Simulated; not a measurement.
## TiTc: convergence with ecutrho ratio

Input of the first run (ecutrho ratio 4); the others differ in this setting and in those tied to it:

input.yaml

```yaml
crystal:
  lattice:
    - [3.11, 0.0, 0.0]
    - [0.0, 3.11, 0.0]
    - [0.0, 0.0, 3.11]
  atoms:
    - { symbol: Tc, position: [0.0, 0.0, 0.0] }
    - { symbol: Ti, position: [0.5, 0.5, 0.5] }
hamiltonian:
  xc: r2scan
  pseudopotentials: { kind: paw }
kpoints:
  mp_grid: { grid: [7, 7, 7] }
scf:
  occupations: { method: fermi_dirac, width: 0.1 }
output:
  forces: true
  stress: true
  eigenvalues: true
basis:
  ecutrho_ratio: 4
```

Potentials or basis: built-in PAW earlier set.

The run is started by

```bash
$ dft run input.yaml --threads 2 --pin off --max-ram 5632MiB --backend cpu --events-out ev --progress --plain --runs-dir out
```

Hardware: 2 threads of Intel(R) Xeon(R) Processor @ 2.50GHz (Skylake/Cascade Lake), on a shared host.

| ecutrho ratio | energy less the tightest run, at zero smearing (meV/atom) | SCF cycles | CPU time (s) | peak memory (GiB) |
| --- | --- | --- | --- | --- |
| 4 | 0.00 | 8 | 4.3 | 0.36 |
| 5 | 0.00 | 8 | 5.2 | 0.39 |
| 6 | 0.00 | 8 | 5.4 | 0.42 |
| 8 | 0.00 | 8 | 6.2 | 0.52 |
| 10 | 0.00 | 8 | 6.7 | 0.53 |
| 12 | 0.00 | 8 | 7.8 | 0.61 |

Against the tightest run, the energy stays within 1 meV/atom from 4 on. The tightest run that finished is the yardstick and may itself not be fully converged.
